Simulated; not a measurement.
**C₃H₁₂AsB: one molecule under many settings**

How do the results and run time of C₃H₁₂AsB respond when the settings are drawn wide?

The runs use an electronic-structure code, Gaussian basis; the settings change from run to run.

## (1) The molecule

The geometry comes from an earlier relaxation with PBE0-D4 in a triple-zeta def2 set; it is a stationary point, not always the lowest conformer.

17 atoms, charge 0, spin multiplicity 1.

Atoms are counted from 1 here; the program's logs count them from 0.

Bond lengths: C1–B2 1.605 Å, C1–H6 1.095 Å, C1–H7 1.098 Å, C1–H8 1.095 Å, B2–C3 1.605 Å, B2–C4 1.604 Å, B2–As5 2.267 Å, C3–H9 1.095 Å, C3–H10 1.095 Å, C3–H11 1.098 Å, C4–H12 1.095 Å, C4–H13 1.095 Å, C4–H14 1.098 Å, As5–H15 1.512 Å, As5–H16 1.512 Å, As5–H17 1.512 Å. Angles: B2–C1–H6 114.4°, B2–C1–H7 107.1°, B2–C1–H8 114.4°, H6–C1–H7 106.1°, H6–C1–H8 108.1°, H7–C1–H8 106.1°, C1–B2–C3 116.0°, C1–B2–C4 116.0°, C1–B2–As5 101.7°, C3–B2–C4 116.0°, C3–B2–As5 101.6°, C4–B2–As5 101.7°, B2–C3–H9 114.4°, B2–C3–H10 114.4°, B2–C3–H11 107.1°, H9–C3–H10 108.1°, H9–C3–H11 106.1°, H10–C3–H11 106.1° and more.

## (2) B3LYP/x2c-TZVPPall

Options: a point charge of 1.00 e beside it.

in.yaml

```yaml
crystal:
  periodic: [false, false, false]
  atoms:
    - {symbol: C, position_ang: [-0.161304, 1.119054, -1.291929]}
    - {symbol: B, position_ang: [0.160896, -0.110462, -0.312671]}
    - {symbol: C, position_ang: [1.690568, -0.261427, 0.147667]}
    - {symbol: C, position_ang: [-0.619344, -1.478250, -0.620546]}
    - {symbol: As, position_ang: [-0.831142, 0.562932, 1.610866]}
    - {symbol: H, position_ang: [0.276463, 2.072869, -0.979194]}
    - {symbol: H, position_ang: [0.286965, 0.882997, -2.266227]}
    - {symbol: H, position_ang: [-1.228143, 1.280021, -1.479377]}
    - {symbol: H, position_ang: [1.857535, -1.020588, 0.919026]}
    - {symbol: H, position_ang: [2.156205, 0.671433, 0.482593]}
    - {symbol: H, position_ang: [2.262256, -0.588903, -0.730887]}
    - {symbol: H, position_ang: [-1.692957, -1.356086, -0.798357]}
    - {symbol: H, position_ang: [-0.487148, -2.255223, 0.139744]}
    - {symbol: H, position_ang: [-0.201241, -1.887310, -1.549953]}
    - {symbol: H, position_ang: [-2.319249, 0.829603, 1.648241]}
    - {symbol: H, position_ang: [-0.771050, -0.310661, 2.843804]}
    - {symbol: H, position_ang: [-0.398211, 1.849503, 2.277304]}
basis:
  gaussian: {orbitals: x2c-TZVPPall, point_charges: [{charge: 1.00, position_ang: [4.939, 0.216, -0.076]}]}
hamiltonian: {xc: {name: B3LYP}}
```

The run is started by

```
$ dft run in.yaml --threads 4 --pin off --events-out ev --progress --plain --max-ram 11315MiB
```

Log:

```text
Functional definition: B3LYP
  name "B3LYP"
  cite "Stephens, Devlin, Chabalowski & Frisch, J. Phys. Chem. 98, 11623 (1994) doi:10.1021/j100096a001"
  cite "Becke, Phys. Rev. A 38, 3098 (1988) doi:10.1103/PhysRevA.38.3098"
  cite "Lee, Yang & Parr, Phys. Rev. B 37, 785 (1988) doi:10.1103/PhysRevB.37.785"
  cite "Vosko, Wilk & Nusair, Can. J. Phys. 58, 1200 (1980) doi:10.1139/p80-159"
  parameter a0 = 0.2
  parameter ax = 0.72
  parameter ac = 0.81
  exchange = (1 - a0 - ax)*slater_x + ax*b88_x + a0*exact_x
  correlation = (1 - ac)*vwn_rpa_c + ac*lyp_c
1822 factors; their error is unknown
mean field evaluation 1: about -65487.4988 eV, gradient 9.1e1 eV
mean field evaluation 2: about -65429.6148 eV, gradient 1.6e2 eV
mean field evaluation 4: about -65506.8987 eV, gradient 1.1e1 eV
mean field evaluation 8: about -65507.2196 eV, gradient 2.4e-1 eV
mean field evaluation 16: about -65507.3481 eV, gradient 1.9e-4 eV
mean field -65507.34814484 eV, -2407.3506418475 hartree, gradient 5.1e-5 eV, S^2 0.000000; 0 other end points of the search recorded, 0 dependent functions left out
reference -65507.34848437 eV, -2407.3506543251 hartree; 34, 34 occupied and 306, 306 virtual orbitals, 1822 factors
Total energy: -65507.34848437 eV, -2407.3506543251 hartree
Relativity: scalar
```

It took 13 s on 4 threads of AMD EPYC, shared host; peak memory 0.92 GiB.

## (3) PBEsol/def2-mTZVPP

Set apart from the defaults: charge +1, multiplicity 2, restricted open-shell orbitals, atoms shaken by 0.15 Å, a point charge of -1.00 e beside it, D3(BJ) with three-body dispersion.

in.yaml

```yaml
crystal:
  periodic: [false, false, false]
  atoms:
    - {symbol: C, position_ang: [-0.393906, 0.969928, -1.159343]}
    - {symbol: B, position_ang: [0.197365, 0.043810, -0.600011]}
    - {symbol: C, position_ang: [1.501689, 0.049719, -0.056823]}
    - {symbol: C, position_ang: [-0.500622, -1.690302, -0.727158]}
    - {symbol: As, position_ang: [-0.988222, 0.603518, 1.581137]}
    - {symbol: H, position_ang: [0.335387, 2.048649, -1.169129]}
    - {symbol: H, position_ang: [0.188930, 1.150570, -2.136518]}
    - {symbol: H, position_ang: [-1.428160, 1.320739, -1.500296]}
    - {symbol: H, position_ang: [2.002559, -0.948802, 0.848940]}
    - {symbol: H, position_ang: [2.116562, 0.784188, 0.498716]}
    - {symbol: H, position_ang: [2.285052, -0.574624, -0.974750]}
    - {symbol: H, position_ang: [-1.312659, -1.276257, -0.799313]}
    - {symbol: H, position_ang: [-0.546287, -2.240314, 0.195277]}
    - {symbol: H, position_ang: [0.044526, -1.982260, -1.609851]}
    - {symbol: H, position_ang: [-2.253231, 0.656113, 1.569966]}
    - {symbol: H, position_ang: [-0.783946, -0.193392, 2.831072]}
    - {symbol: H, position_ang: [-0.172158, 1.898097, 2.230269]}
basis:
  gaussian: {orbitals: def2-mTZVPP, point_charges: [{charge: -1.00, position_ang: [6.485, 0.963, -0.291]}]}
total_charge: 1
magnetization: {spin_polarized: false, initial_magnetization: 1}
hamiltonian: {xc: {name: PBEsol}, dispersion: d3bjatm}
output: {forces: true}
```

The command is unchanged.

Log, shortened:

```text
Functional definition: PBEsol
  name "PBEsol"
  cite "Perdew et al., Phys. Rev. Lett. 100, 136406 (2008) doi:10.1103/PhysRevLett.100.136406"
  cite "Perdew, Burke & Ernzerhof, Phys. Rev. Lett. 77, 3865 (1996) doi:10.1103/PhysRevLett.77.3865"
  parent pbesol
[...]
1780 factors; their error is unknown
[...]
mean field -64734.49489737 eV, -2378.9488088618 hartree, gradient 2.0e-5 eV, S^2 0.750000; 6 other end points of the search recorded, 0 dependent functions left out
[...]
reference -64734.49494021 eV, -2378.9488104362 hartree; 34, 33 occupied and 138, 139 virtual orbitals, 1780 factors
Total energy: -64734.67447980 eV, -2378.9554083942 hartree
Atom 0 at    -0.393906     0.969928    -1.159343 Å, force    -6.654883    16.271433   -10.585935 eV/Å
Atom 1 at     0.197365     0.043810    -0.600011 Å, force     4.311215   -12.188557     8.105764 eV/Å
[...]
Atom 7 at    -1.428160     1.320739    -1.500296 Å, force     0.954154    -0.827522     0.790488 eV/Å
Atom 8 at     2.002559    -0.948802     0.848940 Å, force    -1.930247     2.213354    -2.348238 eV/Å
Atom 9 at     2.116562     0.784188     0.498716 Å, force    -0.265267     0.631168    -0.700810 eV/Å
Atom 10 at     2.285052    -0.574624    -0.974750 Å, force    -1.776020     2.211777     2.197817 eV/Å
Atom 11 at    -1.312659    -1.276257    -0.799313 Å, force    -9.574913     4.166319    -1.776631 eV/Å
Atom 12 at    -0.546287    -2.240314     0.195277 Å, force     0.910330    -0.795731     0.402570 eV/Å
Atom 13 at     0.044526    -1.982260    -1.609851 Å, force     0.343387    -0.528814    -0.288255 eV/Å
Atom 14 at    -2.253231     0.656113     1.569966 Å, force    -8.335243     1.184851     0.276382 eV/Å
Atom 15 at    -0.783946    -0.193392     2.831072 Å, force    -0.033274    -0.433709     0.244617 eV/Å
Atom 16 at    -0.172158     1.898097     2.230269 Å, force    -1.509489    -1.145863    -0.937444 eV/Å
Dipole moment:     0.468749     0.073480    -0.515878 e Å
```

It took 19 s on 4 threads of AMD EPYC, shared host; peak memory 0.36 GiB.

Largest force 20.521 eV/Å.

## (4) wPBEh/cc-pVTZ

Set apart from the defaults: a grid of angular degree 23, the search for lower states set to full.

in.yaml

```yaml
crystal:
  periodic: [false, false, false]
  atoms:
    - {symbol: C, position_ang: [-0.161304, 1.119054, -1.291929]}
    - {symbol: B, position_ang: [0.160896, -0.110462, -0.312671]}
    - {symbol: C, position_ang: [1.690568, -0.261427, 0.147667]}
    - {symbol: C, position_ang: [-0.619344, -1.478250, -0.620546]}
    - {symbol: As, position_ang: [-0.831142, 0.562932, 1.610866]}
    - {symbol: H, position_ang: [0.276463, 2.072869, -0.979194]}
    - {symbol: H, position_ang: [0.286965, 0.882997, -2.266227]}
    - {symbol: H, position_ang: [-1.228143, 1.280021, -1.479377]}
    - {symbol: H, position_ang: [1.857535, -1.020588, 0.919026]}
    - {symbol: H, position_ang: [2.156205, 0.671433, 0.482593]}
    - {symbol: H, position_ang: [2.262256, -0.588903, -0.730887]}
    - {symbol: H, position_ang: [-1.692957, -1.356086, -0.798357]}
    - {symbol: H, position_ang: [-0.487148, -2.255223, 0.139744]}
    - {symbol: H, position_ang: [-0.201241, -1.887310, -1.549953]}
    - {symbol: H, position_ang: [-2.319249, 0.829603, 1.648241]}
    - {symbol: H, position_ang: [-0.771050, -0.310661, 2.843804]}
    - {symbol: H, position_ang: [-0.398211, 1.849503, 2.277304]}
basis:
  gaussian: {orbitals: cc-pVTZ, final_grid: {core_spheres: 8, valence_spheres: 7, degree: 23}}
hamiltonian: {xc: {name: wPBEh}}
scf: {lower_state_search: full}
output: {forces: true}
```

Same command.

Log, shortened:

```text
Functional definition: wPBEh
  name "wPBEh"
  cite "Heyd, Scuseria & Ernzerhof, J. Chem. Phys. 118, 8207 (2003) doi:10.1063/1.1564060"
  cite "Krukau, Vydrov, Izmaylov & Scuseria, J. Chem. Phys. 125, 224106 (2006) doi:10.1063/1.2404663"
  cite "Heyd & Scuseria, J. Chem. Phys. 120, 7274 (2004) doi:10.1063/1.1668634"
  cite "Ernzerhof & Perdew, J. Chem. Phys. 109, 3313 (1998) doi:10.1063/1.476928"
  cite "Perdew, Burke & Ernzerhof, Phys. Rev. Lett. 77, 3865 (1996) doi:10.1103/PhysRevLett.77.3865"
  parent pbe
[...]
1875 factors; their error is unknown
144 factors; integrals over basis functions are off by at most 6.4e-7 eV
[...]
mean field -64814.58236710 eV, -2381.8919690890 hartree, gradient 8.2e-6 eV, S^2 0.000000; 0 other end points of the search recorded, 0 dependent functions left out
[...]
Atom 7 at    -1.228143     1.280021    -1.479377 Å, force     0.031158    -0.007138     0.007377 eV/Å
Atom 8 at     1.857535    -1.020588     0.919026 Å, force    -0.002306     0.020821    -0.023640 eV/Å
Atom 9 at     2.156205     0.671433     0.482593 Å, force    -0.009728    -0.027023    -0.012102 eV/Å
Atom 10 at     2.262256    -0.588903    -0.730887 Å, force    -0.007434     0.010084     0.024117 eV/Å
Atom 11 at    -1.692957    -1.356086    -0.798357 Å, force     0.030541    -0.005678     0.001663 eV/Å
Atom 12 at    -0.487148    -2.255223     0.139744 Å, force    -0.003062     0.020542    -0.023684 eV/Å
Atom 13 at    -0.201241    -1.887310    -1.549953 Å, force    -0.016100     0.005645     0.021306 eV/Å
Atom 14 at    -2.319249     0.829603     1.648241 Å, force    -0.008148     0.003566     0.007075 eV/Å
Atom 15 at    -0.771050    -0.310661     2.843804 Å, force    -0.004289     0.000265     0.011479 eV/Å
Atom 16 at    -0.398211     1.849503     2.277304 Å, force    -0.002495     0.006243     0.009350 eV/Å
Dipole moment:    -0.240917     0.163626     0.467290 e Å
```

Wall time 23 s (4 threads of AMD EPYC, shared host); peak memory 1.6 GiB.

Largest force 0.082 eV/Å, dipole 2.64 D.

## (5) wB97M-V/pcseg-2

Set apart from the defaults: high accuracy.

Changes to in.yaml since step 4:

```diff
@@ -21,5 +21,5 @@
 basis:
-  gaussian: {orbitals: cc-pVTZ, final_grid: {core_spheres: 8, valence_spheres: 7, degree: 23}}
-hamiltonian: {xc: {name: wPBEh}}
-scf: {lower_state_search: full}
+  gaussian: {orbitals: pcseg-2}
+hamiltonian: {xc: {name: wB97M-V}}
+accuracy: high
 output: {forces: true}
```

Launched as before.

Log, shortened:

```text
Functional definition: wB97M-V
  name "wB97M-V"
  cite "Mardirossian & Head-Gordon, J. Chem. Phys. 144, 214110 (2016) doi:10.1063/1.4952647"
  cite "Becke, J. Chem. Phys. 107, 8554 (1997) doi:10.1063/1.475007"
  cite "Vydrov & Van Voorhis, J. Chem. Phys. 133, 244103 (2010) doi:10.1063/1.3521275"
  # Of w^i u^j: cxij and so on, Table III.
[...]
  gx(w, u) = 1 - cx + cx01*u + cx10*w
  gss(w, u) = css00 + css04*u^4 + css10*w + css20*w^2 + css43*w^4*u^3
  gos(w, u) = cos00 + cos10*w + (cos20 + cos21*u)*w^2 + (cos60 + cos61*u)*w^6
[...]
      + integral(e_c_pw_mod_opposite_spin*gos(b97_w_opposite, b97_u_opposite)) + vv10(b, c)
6135 factors; integrals over basis functions are off by at most 3.3e-8 eV
668 factors; integrals over basis functions are off by at most 2.2e-9 eV
[...]
Atom 7 at    -1.228143     1.280021    -1.479377 Å, force     0.075230    -0.018343     0.023730 eV/Å
Atom 8 at     1.857535    -1.020588     0.919026 Å, force    -0.024048     0.055826    -0.053602 eV/Å
Atom 9 at     2.156205     0.671433     0.482593 Å, force    -0.045398    -0.063101    -0.023073 eV/Å
Atom 10 at     2.262256    -0.588903    -0.730887 Å, force    -0.049039     0.026678     0.070012 eV/Å
Atom 11 at    -1.692957    -1.356086    -0.798357 Å, force     0.078952     0.002503     0.018535 eV/Å
Atom 12 at    -0.487148    -2.255223     0.139744 Å, force    -0.005597     0.065674    -0.047304 eV/Å
Atom 13 at    -0.201241    -1.887310    -1.549953 Å, force    -0.032233     0.035694     0.075610 eV/Å
Atom 14 at    -2.319249     0.829603     1.648241 Å, force     0.125195    -0.023038    -0.006031 eV/Å
Atom 15 at    -0.771050    -0.310661     2.843804 Å, force    -0.003840     0.071523    -0.105305 eV/Å
Atom 16 at    -0.398211     1.849503     2.277304 Å, force    -0.034519    -0.107890    -0.057854 eV/Å
Dipole moment:    -0.245415     0.166635     0.475908 e Å
```

It took 4.1 min on 4 threads of AMD EPYC, shared host; peak memory 4.8 GiB.

Largest force 0.397 eV/Å, dipole 2.69 D.

(Continued in part 2 of 2.)
